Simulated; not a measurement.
# MoPt2: guest atoms put in

This session takes MoPt2 and sets out to put H on empty sites and find the uptake energy and the swelling.

Computed with an electronic-structure code (DFT PBE, scalar-relativistic, plane waves, PAW, unless a step's input says otherwise).

7 further runs of the same task are left out: 1 that didn't finish, 6 set aside as unsound or not needed.

## (1) Starting point

The structure is orthorhombic, space group Immm (No. 71). Conventional cell: a = 2.779 Å, b = 3.975 Å, c = 8.360 Å, α = 90.00°, β = 90.00°, γ = 90.00°. Mo (site symmetry mmm) has 2 Mo at 2.78 Å and 10 Pt at 2.78 to 2.82 Å as nearest neighbours. Pt (site symmetry mm2) has 7 Pt at 2.73 to 2.83 Å and 5 Mo at 2.78 to 2.82 Å as nearest neighbours.

As a file:

```
Mo Pt
1.0
    -1.38954    1.98749    4.17978
     1.38954   -1.98749    4.17978
     1.38954    1.98749   -4.17978
Mo Pt
1 2
Direct
  0.00000 0.00000 0.00000
  0.66323 0.66323 0.00000
  0.33677 0.33677 0.00000
```

This cell was relaxed beforehand with the same method: volume 15.39 Å³/atom, gap on the mesh none (metal).

Reference energy of this cell: -30003.1688 eV (3 atoms, 16×16×16 mesh, zero smearing).

## (2) Next: 2 H put on empty site 2 in one host cell

The empty site lies 1.97 Å from the nearest host atom; the cell of 1 host cell is widened for the start only if the site is tight.

The cell holds 1 Mo, 2 Pt, 2 H: a = 4.832 Å, b = 4.832 Å, c = 4.832 Å, α = 146.58°, β = 131.43°, γ = 60.24°.

## (3) Probe: one point at the start

File input.yaml:

```yaml
crystal:
  lattice:
    - [-1.3895426896, 1.9874947513, 4.1797820734]
    - [1.3895426896, -1.9874947513, 4.1797820734]
    - [1.3895426896, 1.9874947513, -4.1797820734]
  atoms:
    - { symbol: Mo, position: [0.0, 1.0, 1.0] }
    - { symbol: Pt, position: [0.6632289866, 0.6632289866, 1.0] }
    - { symbol: Pt, position: [0.3367710134, 0.3367710134, 1.0] }
    - { symbol: H, position: [0.8333333333, 0.3333333333, 0.5] }
    - { symbol: H, position: [0.1666666667, 0.6666666667, 0.5] }
basis:
  ecutwfc: 420
kpoints:
  mp_grid: { grid: [8, 8, 8] }
hamiltonian:
  xc: pbe
scf:
  occupations: { method: gaussian, width: 0.1 }
output:
  forces: true
  stress: true
  eigenvalues: true
```

Command:

```console
$ dft run input.yaml --threads 2 --pin off --max-ram 5120MiB --backend cpu --events-out ev --progress --plain --runs-dir out
```

The program printed (excerpt; [...] marks lines left out):

```text
Warning: RAYON_NUM_THREADS=2 ignored (pool sized by the plan → 2); use --threads N
[...]
Pseudopotentials: kind: paw
Pseudopotential: Mo, paw, valence charge 14, recommended cutoff 420 eV (normal), Mo.paw
Pseudopotential: Pt, paw, valence charge 18, recommended cutoff 420 eV (normal), Pt.paw
Pseudopotential: H, paw, valence charge 1, recommended cutoff 420 eV (normal), H.paw
Functional definition: PBE
[...]
Crystal: 5 atoms, lattice volume = 46.173 Å³
Basis set: ecut = 420 eV, 883 PW (Γ), FFT grids on a1+a3, a2+a3, a3, exchange–correlation on 54×40×72 points (8 copies of the dense FFT grid, shifted against one another)
Bands: 32, of which v1, the nominal top of the filled ones, is band 26 counted from 1 (25 counted from 0)
Symmetry: 8 space group operations
Space group: Immm (ITA 71), of the structure as read, at distance tolerance 3.6e-5 Å
k-points: 95 of 512
[...]
SCF iter   1: F=—  HF=-30032.900775 eV  |F-HF|=—  |Δ(HF+E_count)|=         —  Δρ=1.44e-2  dr2=7.47e-2  ethr=1.77e-3  ⟨swp⟩=5.4  Hψ=11203  notcnv=0
[...]
SCF iter   6: F=-30032.890952 eV  HF=-30032.890952 eV  |F-HF|=8.04e-9  |Δ(HF+E_count)|=   8.24e-8  Δρ=8.51e-6  dr2=2.40e-8  ethr=1.92e-10  ⟨swp⟩=7.6  Hψ=12201  notcnv=0
[...]
SCF converged after 6 iterations
Free energy (F): -30032.890952 eV
[...]
E sigma→0 (E₀):  -30032.883760 eV
Entropy (-TS):   -0.014384 eV (-2.877 meV/atom)
Fermi energy:    24.336307 eV
[...]
--- Forces (eV/Å), atoms counted from 1 ---
  atom   1  Mo     0.00000000     0.00000000     0.00000000
  atom   2  Pt     0.00000000     0.00000000    -0.74622452
  atom   3  Pt     0.00000000     0.00000000     0.74622452
  atom   4  H      0.00000000     0.00000000     0.41086693
  atom   5  H      0.00000000     0.00000000    -0.41086693
[...]
--- Stress (GPa, compression-positive) ---
       34.351396       0.000000       0.000000
        0.000000      35.246439       0.000000
        0.000000       0.000000      33.124097
  P = ⅓ Tr σ = 34.2406 GPa (342.406 kbar)
--- Band table (eV; the first three rows and the last of 95) ---
[...]
```

It took 3.2 s on 2 threads of Arm Neoverse V1, shared host; peak memory 0.4 GiB.

Read-out: pressure 34.2 GPa, largest force 0.75 eV/Å, gap on this mesh none (metal). Stress or forces are large, so a loose relaxation on a coarse mesh comes first.

## (4) Coarse relaxation

input.yaml, as its differences from that of step 3:

```diff
@@ -23 +23,6 @@
   eigenvalues: true
+relax:
+  adjacent_minimum: "off"
+  f_tol: 0.0325
+  max_steps: 70
+  cell: { stress_tol: 0.24 }
```

Command:

```console
$ dft run input.yaml --threads 2 --pin off --max-ram 5120MiB --backend cpu --events-out ev --progress --plain --runs-dir out
```

The program printed (excerpt; [...] marks lines left out):

```text
Warning: RAYON_NUM_THREADS=2 ignored (pool sized by the plan → 2); use --threads N
[...]
Pseudopotentials: kind: paw
Pseudopotential: Mo, paw, valence charge 14, recommended cutoff 420 eV (normal), Mo.paw
Pseudopotential: Pt, paw, valence charge 18, recommended cutoff 420 eV (normal), Pt.paw
Pseudopotential: H, paw, valence charge 1, recommended cutoff 420 eV (normal), H.paw
Functional definition: PBE
[...]
Crystal: 5 atoms, lattice volume = 46.173 Å³
Basis set: ecut = 420 eV, 883 PW (Γ), FFT grids on a1+a3, a2+a3, a3, exchange–correlation on 54×40×72 points (8 copies of the dense FFT grid, shifted against one another)
Bands: 32, of which v1, the nominal top of the filled ones, is band 26 counted from 1 (25 counted from 0)
Symmetry: 8 space group operations
Space group: Immm (ITA 71), of the structure as read, at distance tolerance 3.6e-5 Å
k-points: 95 of 512
[...]
SCF iter   1: F=—  HF=-30032.900775 eV  |F-HF|=—  |Δ(HF+E_count)|=         —  Δρ=1.44e-2  dr2=7.47e-2  ethr=1.77e-3  ⟨swp⟩=5.4  Hψ=11203  notcnv=0
[...]
relax step   1: F+E_penalty+E_count = -30032.89095190 eV  Δ(F+E_penalty+E_count) = +0.000e0 eV  max|allowed force component| = 7.462e-1 eV/Å  Δτ_max = 0.0000 Å  P = +34.241 GPa  Ω = 46.173 Å³  (6 SCF iters, dr2 threshold 1.00e-7 eV, accepted)
[...]
relax step   4: F+E_penalty+E_count = -30033.48334122 eV  Δ(F+E_penalty+E_count) = -2.548e-2 eV  max|allowed force component| = 1.419e-1 eV/Å  Δτ_max = 0.0540 Å  P = +1.614 GPa  Ω = 51.287 Å³  energy of the carried Pulay correction = -5.442e-3 eV  (6 SCF iters, dr2 threshold 5.00e-7 eV, accepted)
[...]
relax step   5: F+E_penalty+E_count = -30033.49509336 eV  Δ(F+E_penalty+E_count) = -1.175e-2 eV  max|allowed force component| = 2.211e-2 eV/Å  Δτ_max = 0.0551 Å  P = +1.418 GPa  Ω = 51.437 Å³  energy of the carried Pulay correction = -5.593e-3 eV  (6 SCF iters, dr2 threshold 5.00e-7 eV, accepted)
[...]
```

## (5) The output, continued: 2 H put on empty site 2 of 1 host cells, relaxed

Output, continued:

```text
Basis set: ecut = 420 eV, 1025 PW (Γ), FFT grids on a1+a3, a2+a3, a3, exchange–correlation on 54×40×72 points (8 copies of the dense FFT grid, shifted against one another)
iter 1 solved again at ethr=3.24e-6 eV; its pass at ethr=3.10e-3 eV (dr2=1.68e-3 eV) is discarded
SCF iter   1: F=—  HF=-30033.499281 eV  |F-HF|=—  |Δ(HF+E_count)|=         —  Δρ=2.01e-3  dr2=1.84e-3  ethr=3.24e-6  ⟨swp⟩=2.0  Hψ=14922  notcnv=0
preconditioner: auto → Kerker (q_TF=auto, 2.730 Å⁻¹)  [metal: Δε(μ)=0.008 eV  Ē_g=7.114 eV  σ=0.100 eV  W_gap=0.05  n_scr=18 (ndim 8)  ℏωp=27.3 eV  f_vac=0.000  D(μ)=4.13/eV (n_scr^D=38)]
SCF iter   2: F=—  HF=-30033.499101 eV  |F-HF|=—  |Δ(HF+E_count)|=   1.79e-4  Δρ=1.11e-3  dr2=5.27e-4  ethr=3.24e-6  ⟨swp⟩=1.0  Hψ=3040  notcnv=0
SCF iter   3: F=—  HF=-30033.499030 eV  |F-HF|=—  |Δ(HF+E_count)|=   7.18e-5  Δρ=1.57e-4  dr2=8.86e-6  ethr=1.01e-6  ⟨swp⟩=1.0  Hψ=3040  notcnv=0
SCF iter   4: F=—  HF=-30033.499016 eV  |F-HF|=—  |Δ(HF+E_count)|=   1.33e-5  Δρ=2.85e-5  dr2=2.78e-7  ethr=1.70e-8  ⟨swp⟩=2.4  Hψ=4398  notcnv=0
iter 5 did not close the SCF: its close was put off for the readings that it lacked (scf_convergence_deferred on its scf_iter line)
SCF iter   5: F=-30033.499016 eV  HF=-30033.499016 eV  |F-HF|=5.24e-10  |Δ(HF+E_count)|=   1.91e-8  Δρ=4.85e-6  dr2=7.83e-9  ethr=5.34e-10  ⟨swp⟩=2.3  Hψ=3656  notcnv=0
SCF iter   6: F=-30033.499016 eV  HF=-30033.499016 eV  |F-HF|=8.73e-11  |Δ(HF+E_count)|=  5.31e-10  Δρ=1.12e-6  dr2=4.74e-10  ethr=1.51e-11  ⟨swp⟩=1.3  Hψ=7976  notcnv=0
SCF 6 converged in 6 iterations: F = -30033.499016 eV  dr2 = 4.74e-10
relax step   6: F+E_penalty+E_count = -30033.49901629 eV  Δ(F+E_penalty+E_count) = -3.923e-3 eV  max|allowed force component| = 1.473e-2 eV/Å  Δτ_max = 0.0233 Å  P = -0.090 GPa  Ω = 51.811 Å³  energy of the carried Pulay correction = -5.967e-3 eV  (6 SCF iters, dr2 threshold 5.00e-7 eV, accepted)
Crystal: 5 atoms, lattice volume = 51.806 Å³
Basis set: ecut = 420 eV, 1021 PW (Γ), FFT grids on a1+a3, a2+a3, a3, exchange–correlation on 54×40×72 points (8 copies of the dense FFT grid, shifted against one another)
iter 1 solved again at ethr=3.26e-6 eV; its pass at ethr=3.10e-3 eV (dr2=1.70e-3 eV) is discarded
SCF iter   1: F=—  HF=-30033.501811 eV  |F-HF|=—  |Δ(HF+E_count)|=         —  Δρ=3.21e-3  dr2=1.85e-3  ethr=3.26e-6  ⟨swp⟩=2.0  Hψ=15824  notcnv=0
preconditioner: auto → Kerker (q_TF=auto, 2.730 Å⁻¹)  [metal: Δε(μ)=0.012 eV  Ē_g=7.106 eV  σ=0.100 eV  W_gap=0.07  n_scr=18 (ndim 8)  ℏωp=27.3 eV  f_vac=0.000  D(μ)=4.30/eV (n_scr^D=46)]
SCF iter   2: F=—  HF=-30033.501521 eV  |F-HF|=—  |Δ(HF+E_count)|=   2.91e-4  Δρ=1.68e-3  dr2=5.74e-4  ethr=3.26e-6  ⟨swp⟩=1.0  Hψ=3040  notcnv=0
SCF iter   3: F=—  HF=-30033.501398 eV  |F-HF|=—  |Δ(HF+E_count)|=   1.23e-4  Δρ=1.86e-4  dr2=1.38e-5  ethr=1.10e-6  ⟨swp⟩=2.5  Hψ=4879  notcnv=0
SCF iter   4: F=—  HF=-30033.501394 eV  |F-HF|=—  |Δ(HF+E_count)|=   4.13e-6  Δρ=3.52e-5  dr2=5.89e-7  ethr=2.66e-8  ⟨swp⟩=2.6  Hψ=4475  notcnv=0
iter 5 did not close the SCF: its close was put off for the readings that it lacked (scf_convergence_deferred on its scf_iter line)
SCF iter   5: F=-30033.501394 eV  HF=-30033.501394 eV  |F-HF|=1.23e-8  |Δ(HF+E_count)|=   8.48e-8  Δρ=8.48e-6  dr2=2.97e-8  ethr=1.13e-9  ⟨swp⟩=2.5  Hψ=4841  notcnv=0
SCF iter   6: F=-30033.501394 eV  HF=-30033.501394 eV  |F-HF|=3.46e-10  |Δ(HF+E_count)|=   2.70e-9  Δρ=1.56e-6  dr2=1.04e-9  ethr=5.70e-11  ⟨swp⟩=1.5  Hψ=8331  notcnv=0
SCF 7 converged in 6 iterations: F = -30033.501394 eV  dr2 = 1.04e-9
relax step   7: F+E_penalty+E_count = -30033.50139360 eV  Δ(F+E_penalty+E_count) = -2.377e-3 eV  max|allowed force component| = 1.873e-2 eV/Å  Δτ_max = 0.0111 Å  P = -0.047 GPa  Ω = 51.806 Å³  energy of the carried Pulay correction = -5.962e-3 eV  (6 SCF iters, dr2 threshold 5.00e-7 eV, accepted)
Basis set: ecut = 420 eV, 1021 PW (Γ), FFT grids on a1+a3, a2+a3, a3, exchange–correlation on 60×40×72 points (8 copies of the dense FFT grid, shifted against one another)
Initial wavefunctions: pseudopotential atomic-orbital guess (no wavefunctions were taken with the density)
iter 1 solved again at ethr=5.21e-8 eV; its pass at ethr=3.10e-3 eV (dr2=2.71e-5 eV) is discarded
SCF iter   1: F=—  HF=-30033.507235 eV  |F-HF|=—  |Δ(HF+E_count)|=         —  Δρ=4.78e-4  dr2=1.01e-5  ethr=5.21e-8  ⟨swp⟩=3.0  Hψ=18211  notcnv=0
preconditioner: auto → Kerker (q_TF=auto, 2.730 Å⁻¹)  [metal: Δε(μ)=0.008 eV  Ē_g=7.105 eV  σ=0.100 eV  W_gap=0.04  n_scr=18 (ndim 8)  ℏωp=27.3 eV  f_vac=0.000  D(μ)=4.29/eV (n_scr^D=46)]
SCF iter   2: F=—  HF=-30033.507332 eV  |F-HF|=—  |Δ(HF+E_count)|=   9.74e-5  Δρ=2.51e-4  dr2=2.88e-6  ethr=1.94e-8  ⟨swp⟩=2.0  Hψ=3234  notcnv=0
SCF iter   3: F=—  HF=-30033.507372 eV  |F-HF|=—  |Δ(HF+E_count)|=   3.96e-5  Δρ=8.63e-6  dr2=1.63e-8  ethr=5.54e-9  ⟨swp⟩=2.0  Hψ=5324  notcnv=0
iter 4 did not close the SCF: its close was put off for the readings that it lacked (scf_convergence_deferred on its scf_iter line)
SCF iter   4: F=-30033.507372 eV  HF=-30033.507372 eV  |F-HF|=3.38e-10  |Δ(HF+E_count)|=   1.32e-8  Δρ=1.11e-6  dr2=6.62e-10  ethr=3.14e-11  ⟨swp⟩=2.6  Hψ=4782  notcnv=0
iter 5 did not close the SCF: its close was put off for the readings that it lacked (scf_convergence_deferred on its scf_iter line)
SCF iter   5: F=-30033.507372 eV  HF=-30033.507372 eV  |F-HF|=6.91e-11  |Δ(HF+E_count)|=  6.91e-11  Δρ=2.80e-7  dr2=8.07e-11  ethr=1.27e-12  ⟨swp⟩=2.1  Hψ=4237  notcnv=0
SCF iter   6: F=-30033.507372 eV  HF=-30033.507372 eV  |F-HF|=7.28e-12  |Δ(HF+E_count)|=  1.82e-11  Δρ=6.92e-8  dr2=3.54e-12  ethr=1.00e-12  ⟨swp⟩=2.0  Hψ=8628  notcnv=0
SCF 8 converged in 6 iterations: F = -30033.507372 eV  dr2 = 3.54e-12
relax step   8: F+E_penalty+E_count = -30033.50737171 eV  Δ(F+E_penalty+E_count) = -5.978e-3 eV  max|allowed force component| = 1.878e-2 eV/Å  Δτ_max = 0.0000 Å  P = -0.021 GPa  Ω = 51.806 Å³  stress off target by 1.68e-1 GPa  SCF on the basis re-selected at this cell (its energy is not comparable with the rows above)  (6 SCF iters)
basis re-selected at this cell: Δ(F+E_penalty+E_count) = -5.978e-3 eV, ΔP = +0.026 GPa vs the last step (what re-selecting the basis moved, of the pressure what is left beyond the Pulay correction that the steps carried, after the strain that the cell walked since its last selection, with what the two solves' SCF thresholds leave and, on support functions, any second-order correction that the steps lacked; it is no measure of the basis error at this ecutwfc). The dense FFT grid was sized anew with the basis: this SCF ran on 30×20×36 points, the steps before it on 27×20×36, so part of this shift can come from that change (see relax.cell in the input reference). This SCF's stress stands 1.68e-1 GPa from its target on what of the cell is left free (relax.cell.stress_tol is 2.40e-1 GPa) and its largest allowed force component is 1.88e-2 eV/Å (relax.f_tol is 3.25e-2 eV/Å): within both
SCF converged after 6 iterations
Free energy (F): -30033.507372 eV
Harris-Foulkes:  -30033.507372 eV  (|F-HF|=7.28e-12)
Internal energy: -30033.485920 eV  (E = F + TS)
E sigma→0 (E₀):  -30033.496646 eV
Entropy (-TS):   -0.021452 eV (-4.290 meV/atom)
Fermi energy:    20.894298 eV
--- Per-component energies (eV) ---
  E_band       = -402.767746
  E_kinetic    = 1744.212850
  E_local      = -4077.480487  (includes V_loc(G=0)·N_el)
  E_nonlocal   = 544.795606
  E_hartree    = 1483.368846
  E_xc         = -725.839725
  E_vxc        = -859.153428  (∫ρ·V_xc dr)
  E_paw        = -22110.115207  (= ΣΔE_a)
  E_vpaw       = -721.878329  (= ΣTr[D̂ρ^β])
  E_aug_tail   = -0.001627  (compensation charges beyond the density's cutoff)
  E_ewald      = -6892.426176
  E_smearing   = -0.021452  (= −TS)
  E_closure    = -0.000000  (closes the sum)
  Σ components = -30033.507372   (vs F -30033.507372, Δ=0.00e0)
--- Forces (eV/Å), atoms counted from 1 ---
  atom   1  Mo     0.00000000     0.00000000    -0.00000000
  atom   2  Pt     0.00000000     0.00000000     0.01878341
  atom   3  Pt     0.00000000     0.00000000    -0.01878341
  atom   4  H      0.00000000     0.00000000     0.00848846
  atom   5  H      0.00000000     0.00000000    -0.00848846
  max |Σ_I F_I| component: 0.00e0 eV/Å
--- Stress (GPa, compression-positive) ---
        0.162662       0.000000       0.000000
        0.000000      -0.057988       0.000000
        0.000000       0.000000      -0.167740
  P = ⅓ Tr σ = -0.0210 GPa (-0.210 kbar)
--- Band table (eV; the first three rows and the last of 95) ---
  k-point 0: bands = ["-78.0008", "-77.9864", "-40.7382", "-32.3851", "-32.3345", "-32.2474", "-32.2003", "-32.0647", "-32.0338", "-14.9000", "-14.8354", "-14.5057", "9.3858", "12.9198", "14.8748", "15.4488", "16.0949", "16.7508", "16.8523", "17.1224", "17.7870", "18.1697", "18.4445", "18.6253", "19.1535", "19.5222", "20.6279", "22.1517", "22.4035", "25.4329", "25.5455", "27.9560"]
  k-point 1: bands = ["-77.9995", "-77.9863", "-40.7307", "-32.3825", "-32.3283", "-32.2508", "-32.2012", "-32.0796", "-32.0560", "-14.8877", "-14.8302", "-14.5889", "9.8823", "12.8819", "15.1005", "15.6779", "15.9036", "16.6360", "16.6537", "17.0120", "17.7492", "17.8019", "18.4676", "18.4969", "19.5167", "19.6080", "20.4970", "22.0774", "23.3060", "25.2432", "25.8854", "26.1839"]
  k-point 2: bands = ["-77.9964", "-77.9861", "-40.7124", "-32.3736", "-32.3123", "-32.2636", "-32.2065", "-32.1134", "-32.1078", "-14.8592", "-14.8162", "-14.7847", "11.1844", "12.8053", "15.2107", "15.5261", "15.6487", "16.6351", "16.7954", "16.9227", "17.5515", "17.6936", "18.5875", "18.9323", "19.2034", "19.9862", "20.8018", "21.4011", "23.6022", "24.6337", "25.8056", "27.5330"]
  k-point 94: bands = ["-77.9946", "-77.9926", "-40.7388", "-32.3485", "-32.3332", "-32.2510", "-32.2334", "-32.0765", "-32.0220", "-14.9064", "-14.8341", "-14.5051", "11.1350", "11.1707", "14.0849", "14.7549", "15.8580", "16.5746", "17.2315", "17.6146", "17.6957", "18.2926", "18.6896", "18.7166", "19.4696", "21.2446", "21.4603", "21.5986", "21.7622", "22.4193", "25.5066", "26.9887"]
--- Relaxed structure (7 steps of the walk, 7 accepted, 1 SCFs on fresh bases) ---
  F+E_penalty+E_count = -30033.50737171 eV   max|allowed force component| = 1.878e-2 eV/Å   (the final SCF, on the basis selected at the relaxed cell)
  cell:  # Å, volume = 51.8056 Å³
    - [-1.4662969101055388, 2.0407336819275548, 4.328209923469297]
    - [1.4662969101055388, -2.0407336819275548, 4.328209923469297]
    - [1.4662969101055388, 2.0407336819275548, -4.328209923469297]
  atoms:
    - { symbol: Mo, position: [-1.6601090157465695e-19, 1.0, 1.0] }
    - { symbol: Pt, position: [0.6589692511195819, 0.658969251119582, 1.0] }
    - { symbol: Pt, position: [0.34103074888041784, 0.34103074888041796, 1.0] }
    - { symbol: H, position: [0.8562655305992755, 0.3562655305992755, 0.4999999999999999] }
    - { symbol: H, position: [0.14373446940072448, 0.6437344694007243, 0.4999999999999999] }
```

It took 30 s on 2 threads of Arm Neoverse V1, shared host; peak memory 0.43 GiB.

Relaxation path:

```csv
step,energy from step 1 (eV/cell),largest force component (eV/Å),pressure (GPa),volume (Å³)
1,0.0000,0.7462,34.24,46.17
2,-0.5294,0.3171,-5.79,52.87
3,-0.5669,0.2553,-1.59,51.90
4,-0.5924,0.1419,1.61,51.29
5,-0.6041,0.0221,1.42,51.44
6,-0.6081,0.0147,-0.09,51.81
7,-0.6104,0.0187,-0.05,51.81
8,-0.6164,0.0188,-0.02,51.81
```

Step 1 is the start. Step 8 repeats the geometry before on a plane-wave basis chosen anew for that cell, so the energy can jump there without any move; the table keeps such jumps.

| input's cell | before | after | change |
| --- | --- | --- | --- |
| a (Å) | 4.832 | 5.005 | +3.6 % |
| b (Å) | 4.832 | 5.005 | +3.6 % |
| c (Å) | 4.832 | 5.005 | +3.6 % |
| α (°) | 146.58 | 145.93 | -0.65° |
| β (°) | 131.43 | 131.87 | +0.44° |
| γ (°) | 60.24 | 60.28 | +0.03° |
| volume (Å³/atom) | 9.23 | 10.36 | +12.2 % |

The largest move, 0.20 Å, apart from the change of the cell, is shared by several atoms, H5 among them.

## (6) Relaxing cell and atoms

File input.yaml:

```yaml
crystal:
  lattice:
    - [-1.4662969101, 2.0407336819, 4.3282099235]
    - [1.4662969101, -2.0407336819, 4.3282099235]
    - [1.4662969101, 2.0407336819, -4.3282099235]
  atoms:
    - { symbol: Mo, position: [0.0, 1.0, 1.0] }
    - { symbol: Pt, position: [0.6589692511, 0.6589692511, 1.0] }
    - { symbol: Pt, position: [0.3410307489, 0.3410307489, 1.0] }
    - { symbol: H, position: [0.8562655306, 0.3562655306, 0.5] }
    - { symbol: H, position: [0.1437344694, 0.6437344694, 0.5] }
basis:
  ecutwfc: 420
kpoints:
  mp_grid: { grid: [12, 12, 12] }
hamiltonian:
  xc: pbe
scf:
  occupations: { method: gaussian, width: 0.1 }
output:
  forces: true
  stress: true
  eigenvalues: true
relax:
  adjacent_minimum: "off"
  f_tol: 0.025
  max_steps: 70
  cell: { stress_tol: 0.12 }
```

Command:

```console
$ dft run input.yaml --threads 2 --pin off --max-ram 5120MiB --backend cpu --events-out ev --progress --plain --runs-dir out
```

The program printed (excerpt; [...] marks lines left out):

```text
Warning: RAYON_NUM_THREADS=2 ignored (pool sized by the plan → 2); use --threads N
[...]
Pseudopotentials: kind: paw
Pseudopotential: Mo, paw, valence charge 14, recommended cutoff 420 eV (normal), Mo.paw
Pseudopotential: Pt, paw, valence charge 18, recommended cutoff 420 eV (normal), Pt.paw
Pseudopotential: H, paw, valence charge 1, recommended cutoff 420 eV (normal), H.paw
Functional definition: PBE
[...]
Crystal: 5 atoms, lattice volume = 51.806 Å³
Basis set: ecut = 420 eV, 1021 PW (Γ), FFT grids on a1+a3, a2+a3, a3, exchange–correlation on 60×40×72 points (8 copies of the dense FFT grid, shifted against one another)
Bands: 32, of which v1, the nominal top of the filled ones, is band 26 counted from 1 (25 counted from 0)
Symmetry: 8 space group operations
Space group: Immm (ITA 71), of the structure as read, at distance tolerance 3.7e-5 Å
k-points: 280 of 1728
[...]
SCF iter   1: F=—  HF=-30033.514580 eV  |F-HF|=—  |Δ(HF+E_count)|=         —  Δρ=1.37e-2  dr2=7.87e-2  ethr=1.77e-3  ⟨swp⟩=5.3  Hψ=32108  notcnv=0
[...]
relax step   1: F+E_penalty+E_count = -30033.50435522 eV  Δ(F+E_penalty+E_count) = +0.000e0 eV  max|allowed force component| = 6.468e-2 eV/Å  Δτ_max = 0.0000 Å  P = -0.004 GPa  Ω = 51.806 Å³  (6 SCF iters, dr2 threshold 1.00e-7 eV, accepted)
[...]
relax step   3: F+E_penalty+E_count = -30033.50922339 eV  Δ(F+E_penalty+E_count) = -1.320e-3 eV  max|allowed force component| = 2.663e-2 eV/Å  Δτ_max = 0.0283 Å  P = +0.835 GPa  Ω = 51.706 Å³  energy of the carried Pulay correction = +8.630e-5 eV  (6 SCF iters, dr2 threshold 5.00e-7 eV, accepted)
[...]
relax step   4: F+E_penalty+E_count = -30033.51017238 eV  Δ(F+E_penalty+E_count) = -9.490e-4 eV  max|allowed force component| = 1.966e-2 eV/Å  Δτ_max = 0.0076 Å  P = -0.208 GPa  Ω = 51.950 Å³  energy of the carried Pulay correction = -1.256e-4 eV  (6 SCF iters, dr2 threshold 5.00e-7 eV, accepted)
[...]
SCF iter   4: F=-30033.510776 eV  HF=-30033.510776 eV  |F-HF|=4.60e-8  |Δ(HF+E_count)|=   8.47e-7  Δρ=1.66e-5  dr2=1.00e-7  ethr=6.12e-9  ⟨swp⟩=2.0  Hψ=12585  notcnv=0
[...]
```

(Continued in part 2 of 2.)
